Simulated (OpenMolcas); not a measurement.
**Mo²⁺ among point charges: CASSCF levels and susceptibility**

How does a field of 4 point charges split the states of Mo²⁺, and what χT follows?

The numbers are computed with OpenMolcas 26.06 (state-averaged CASSCF, spin-orbit coupling by RASSI with atomic mean-field integrals), except any that are marked as measured or tabulated.

1 further run of the same task is left out (it didn't finish).

## (1) What is computed

| Property | Result |
| --- | --- |
| Species | Mo²⁺ (molybdenum, Z = 42, 40 electrons) |
| Basis | ANO-RCC-VDZP [6s5p3d1f], 43 functions |
| Scalar Hamiltonian | DKH2, point nucleus |
| Inactive shells | 1s 2s 2p 3s 3p 3d 4s 4p |
| Active space | 4 electrons in 5 orbitals (4d) |
| Some configurations of this space | 4d⁴ |
| Orbitals | optimised for each spin and parity, averaged over all roots |

The outer shells:

4d4
```
4d [↑ ][↑ ][↑ ][↑ ][  ]
```

The ion sits among 4 point charges of -2 e arranged as a square (D4h), 1.79 Å from the ion. The active orbitals were held to one l.

Each step is its own input file, run in one work folder so that later steps find the files of earlier ones. Labels, J, g values, rates, χT and fits are worked out afterwards by a script from the matrices that RASSI stores. The input lists half of the charges; inversion (Group=XYZ) makes the rest.

## (2) GATEWAY and SEWARD: basis and integrals

a.inp

```
&GATEWAY
Coord
1

Mo 0.0 0.0 0.0
Basis=ANO-RCC-VDZP
Group=XYZ
NoMove
AngMom=0.0 0.0 0.0
AMFI
XField
2 Angstrom 0
1.790000 0.000000 0.000000 -2.000000
0.000000 1.790000 0.000000 -2.000000
&SEWARD
```

Log:

```text
Basis set label: MO.ANO-RCC...6S5P3D1F.

      Electronic valence basis set:
      ------------------
      Associated Effective Charge  42.000000 au
      Associated Actual Charge     42.000000 au
      Nuclear Model: Point charge

      Shell  nPrim  nBasis  Cartesian Spherical Contaminant
         s      21       6        X
         p      18       5        X
         d      13       3                 X
         f       6       1                 X
                  Relativistic Douglas-Kroll-Hess integrals:
                    - DKH order of Hamiltonian: 2
                    - DKH order of Properties : 0
                  Atomic mean-field integrals
```

## (3) CASSCF: quintets of even parity, 5 roots

a.inp

```
&RASSCF
FileOrb=start.orb
Symmetry=1
Spin=5
nActEl=4 0 0
Inactive=9 9
Ras2=5 0
CIRoot=5 5 1
SDav=5
CIMx=300
Iter=120 100
PrWF=0.3
OrbListing=Nothing
MaxOrb=0
SupSym
1
15 4 5 6 7 8 10 11 12 13 14 17 18 19 20 21
0
>>> COPY $Project.JobIph JOB001
```

start.orb holds the contracted functions of the basis, ordered by shell, or the orbitals of the step before.

Log, cut to the lines that bear on the results:

```text
[...]
      Number of active orbitals                  5
[...]
      Spin quantum number                      2.0
[...]
      Active orbitals                            5   0
[...]
      Number of CSFs                             5
      Number of root(s) required                 5
[...]
      Convergence after  8 iterations
[...]
      Natural orbitals and occupation numbers for root  1
      sym 1:   1.000000   1.000000   1.000000   1.000000   0.000000
      Natural orbitals and occupation numbers for root  2
      sym 1:   0.000000   1.000000   1.000000   1.000000   1.000000
      Natural orbitals and occupation numbers for root  3
      sym 1:   1.000000   1.000000  -0.000000   1.000000   1.000000
::    RASSCF root number  1 Total energy:  -4049.90387188
::    RASSCF root number  2 Total energy:  -4049.79616017
::    RASSCF root number  3 Total energy:  -4049.69739229
::    RASSCF root number  4 Total energy:  -4049.68011932
::    RASSCF root number  5 Total energy:  -4049.68011932
```

## (4) CASSCF: triplets of even parity, 45 roots

a.inp

```
&RASSCF
FileOrb=start.orb
Symmetry=1
Spin=3
nActEl=4 0 0
Inactive=9 9
Ras2=5 0
CIRoot=45 45 1
SDav=45
CIMx=300
Iter=120 100
PrWF=0.3
OrbListing=Nothing
MaxOrb=0
SupSym
1
15 4 5 6 7 8 10 11 12 13 14 17 18 19 20 21
0
>>> COPY $Project.JobIph JOB002
```

Log, cut to the lines that bear on the results:

```text
[...]
      Number of active orbitals                  5
[...]
      Spin quantum number                      1.0
[...]
      Active orbitals                            5   0
[...]
      Number of CSFs                            45
      Number of root(s) required                45
[...]
      Convergence after  7 iterations
[...]
      Natural orbitals and occupation numbers for root  1
      sym 1:   0.025072   1.966427   1.000072   0.996082   0.012347
      Natural orbitals and occupation numbers for root  2
      sym 1:   0.025072   0.996082   1.966427   1.000072   0.012347
      Natural orbitals and occupation numbers for root  3
      sym 1:   0.110313   0.996726   1.883681   0.996726   0.012554
::    RASSCF root number  1 Total energy:  -4049.89354529
::    RASSCF root number  2 Total energy:  -4049.89354529
::    RASSCF root number  3 Total energy:  -4049.86454890
[...]
::    RASSCF root number 27 Total energy:  -4049.60979023
::    RASSCF root number 28 Total energy:  -4049.60663276
::    RASSCF root number 29 Total energy:  -4049.60663276
::    RASSCF root number 30 Total energy:  -4049.60623804
```

## (5) CASSCF: singlets of even parity, 50 roots

a.inp

```
&RASSCF
FileOrb=start.orb
Symmetry=1
Spin=1
nActEl=4 0 0
Inactive=9 9
Ras2=5 0
CIRoot=50 50 1
SDav=50
CIMx=300
Iter=120 100
PrWF=0.3
OrbListing=Nothing
MaxOrb=0
SupSym
1
15 4 5 6 7 8 10 11 12 13 14 17 18 19 20 21
0
>>> COPY $Project.JobIph JOB003
```

Log, cut to the lines that bear on the results:

```text
[...]
      Number of active orbitals                  5
[...]
      Spin quantum number                      0.0
[...]
      Active orbitals                            5   0
[...]
      Number of CSFs                            50
      Number of root(s) required                50
[...]
      Convergence after  7 iterations
[...]
      Natural orbitals and occupation numbers for root  1
      sym 1:   1.960868   0.039994   1.960868   0.025961   0.012309
      Natural orbitals and occupation numbers for root  2
      sym 1:   0.990474   1.965600   1.006206   0.024904   0.012816
      Natural orbitals and occupation numbers for root  3
      sym 1:   1.006206   0.990474   1.965600   0.024904   0.012816
::    RASSCF root number  1 Total energy:  -4049.89692894
::    RASSCF root number  2 Total energy:  -4049.86801286
::    RASSCF root number  3 Total energy:  -4049.86801286
[...]
::    RASSCF root number 27 Total energy:  -4049.63864876
::    RASSCF root number 28 Total energy:  -4049.61892447
::    RASSCF root number 29 Total energy:  -4049.57861584
::    RASSCF root number 30 Total energy:  -4049.57813355
```

## (6) State interaction with spin-orbit coupling

a.inp

```
&RASSI
NrOfJobIphs=3 5 45 50
1 2 3 4 5
1 2 3 4 5 6 7 8 9 10 11 12 13 14 15 16 17 18 19 20 21 22 23 24 25 26 27
28 29 30 31 32 33 34 35 36 37 38 39 40 41 42 43 44 45
1 2 3 4 5 6 7 8 9 10 11 12 13 14 15 16 17 18 19 20 21 22 23 24 25 26 27
28 29 30 31 32 33 34 35 36 37 38 39 40 41 42 43 44 45 46 47 48 49 50
IphNames
JOB001
JOB002
JOB003
EJob
SpinOrbit
DIPRint=1.0
SOCoupling=1000.0
Subsets=2
Property=9
'ANGMOM' 1 'ANGMOM' 2 'ANGMOM' 3 'MLTPL  1' 1 'MLTPL  1' 2 'MLTPL  1' 3
'AMFI' 1 'AMFI' 2 'AMFI' 3
SOProperty=3
'ANGMOM' 1 'ANGMOM' 2 'ANGMOM' 3
```

Log, cut to the lines that bear on the results:

```text
SPIN-FREE ENERGIES:
  (Shifted by EMIN (a.u.) =      -4049.9038718828)
 SF State       Relative EMIN(au)   Rel lowest level(eV)    D:o, cm**(-1)      L_eff
     1             0.0000000000        0.0000000000              0.0000         1.9
    51             0.0069429382        0.1889269720           1523.7988         4.4
     6             0.0103265956        0.2810009821           2266.4258         2.9
     7             0.0103265956        0.2810009821           2266.4258         2.9
    52             0.0358590265        0.9757738204           7870.1466         4.8
    53             0.0358590265        0.9757738204           7870.1466         4.8
     8             0.0393229832        1.0700328854           8630.3973         3.2
     9             0.0590217209        1.6060628431          12953.7704         4.0
    10             0.0590217209        1.6060628431          12953.7704         4.0
    11             0.0679760088        1.8497214303          14919.0095         4.5
[...]
Eigenvalues of complex Hamiltonian:
   -----------------------------------
  (Shifted by EMIN (a.u.) =      -4049.9038718828)
 SO State       Relative EMIN(au)   Rel lowest level(eV)    D:o, cm**(-1)     J-value
     1            -0.0009817898        0.0000000000              0.0000         1.7
     2            -0.0008170659        0.0044823648             36.1527         1.6
     3            -0.0004915226        0.0133408516            107.6012         2.2
     4            -0.0004915226        0.0133408516            107.6012         2.2
     5            -0.0003799725        0.0163762837            132.0836         2.3
     6             0.0043259768        0.1444316861           1164.9201         3.9
     7             0.0090821479        0.2738536962           2208.7790         2.8
     8             0.0093244927        0.2804482334           2261.9675         2.8
     9             0.0103145792        0.3073898595           2479.2664         3.0
    10             0.0103145792        0.3073898595           2479.2664         3.0
    11             0.0117104536        0.3453735372           2785.6254         2.8
[...]
```

These steps: 24 s of run time, 1 thread, shared host.

States without spin-orbit coupling:

```
state  degeneracy  E (cm-1)  free-ion L (%)
  5B1           1         0         D (100)
  1A1           1      1524          I (40)
   3E           2      2266          F (40)
   1E           2      7870          I (47)
  3A2           1      8630          F (51)
   3E           2     12954          H (39)
  3B1           1     14919          H (62)
  1B2           1     15693          F (33)
  1B1           1     15955          I (37)
  3A2           1     16627          P (33)
  3A1           1     16806          G (53)
  1A1           1     18931          D (39)
  3B1           1     19577          D (42)
   1E           2     22016          G (48)
  5B2           1     23640         D (100)
  3B2           1     24080          F (62)
  1B1           1     24090          I (39)
   3E           2     24114          F (46)
  1A2           1     27122          G (48)
  1A1           1     29695          G (49)
   1E           2     32364          G (45)
  1B2           1     32471          G (77)
   3E           2     35830          H (43)
  3A2           1     38578          H (53)
```

With spin-orbit coupling:

| E (cm-1) | Degeneracy | Label | 2S+1 | g |
| --- | --- | --- | --- | --- |
| 0.0 | 1 | A1 | 5 |  |
| 36.2 | 1 | A2 | 5 |  |
| 107.6 | 2 | E | 5 | 0.00 0.00 3.72 |
| 132.1 | 1 | B1 | 5 |  |
| 1165 | 1 | A1 | 1 |  |
| 2209 | 1 | B2 | 3 |  |
| 2262 | 1 | B1 | 3 |  |
| 2479 | 2 | E | 3 | 0.00 0.00 1.79 |
| 2786 | 1 | A2 | 3 |  |
| 3264 | 1 | A1 | 3 |  |
| 7827 | 2 | E | 1 | 0.00 0.00 2.25 |
| 8846 | 1 | A1 | 3 |  |
| 9084 | 2 | E | 3 | 0.00 0.00 3.59 |
| 12947 | 1 | A2 | 3 |  |
| 12970 | 1 | A1 | 3 |  |
| 13081 | 2 | E | 3 | 0.00 0.00 2.07 |
| 13247 | 1 | B1 | 3 |  |
| 13249 | 1 | B2 | 3 |  |
| 15093 | 2 | E | 3 | 0.00 0.00 3.72 |
| 15108 | 1 | B2 | 3 |  |
| 15903 | 1 | B2 | 1 |  |
| 16185 | 1 | B1 | 1 |  |
| 16704 | 2 | E | 3 | 0.00 0.00 0.10 |
| 16796 | 1 | A1 | 3 |  |

The table of states holds 24 of 76 computed; the rest, higher up, is left out. Principal g values are given for doublets only; a zero marks a field direction without first-order Zeeman splitting.

Powder χT (cm³ K/mol): 0.15 at 2 K, 0.39 at 5 K, 0.76 at 10 K, 1.37 at 20 K, 2.19 at 50 K, 2.57 at 100 K, 2.68 at 150 K, 2.72 at 200 K, 2.75 at 250 K, 2.77 at 300 K.

Orbitals of the lowest block (energies include the constant potential of the surroundings):

```
shell     space  energy (hartree)  mean occupation  ⟨r²⟩ (bohr²)
   1s  inactive         -737.1258            2.000       0.00163
   2s  inactive         -105.5543            2.000        0.0277
   2p  inactive          -94.0097            6.000        0.0219
   3s  inactive          -17.8614            2.000         0.208
   3p  inactive          -13.9639            6.000         0.213
   3d  inactive           -7.6049           10.000         0.205
   4s  inactive           -1.3191            2.000          1.40
   4p  inactive           -0.1618            6.000          1.73
   4d      RAS2                              4.000          4.18
```

## (7) Summary of results

```
                                            quantity                            value
                                              method                           CASSCF
                              spin-free ground state  5B1, 1-fold in its orbital part
first state of the same spin within the active space                5B2 at 23600 cm⁻¹
                                        lowest level                        1-fold A1
                                          next level                        36.2 cm⁻¹
                                         χT at 300 K                   2.77 cm³ K/mol
                           effective moment at 300 K                          4.70 μB
```

**Reading.** The spin-free ground state (5B1) comes to 100 % from free-ion D terms and keeps the highest spin of the shell. χT at 300 K is 2.77, against 3.01 cm³ K/mol for the spin alone, so spin-orbit coupling lowers it. An active space of the d shell alone favours high spin; real ions in strong fields can be low spin. The field of point charges can differ much from that of real complexes. With metal d orbitals alone active, the gaps between spin states are rough; where two lie within a few thousand cm-1, their order is open. Point charges carry no covalency, so the field is a model and not that of real ligands.

Timing: the OpenMolcas run behind this took 24 s of wall time on one thread (processor not recorded).
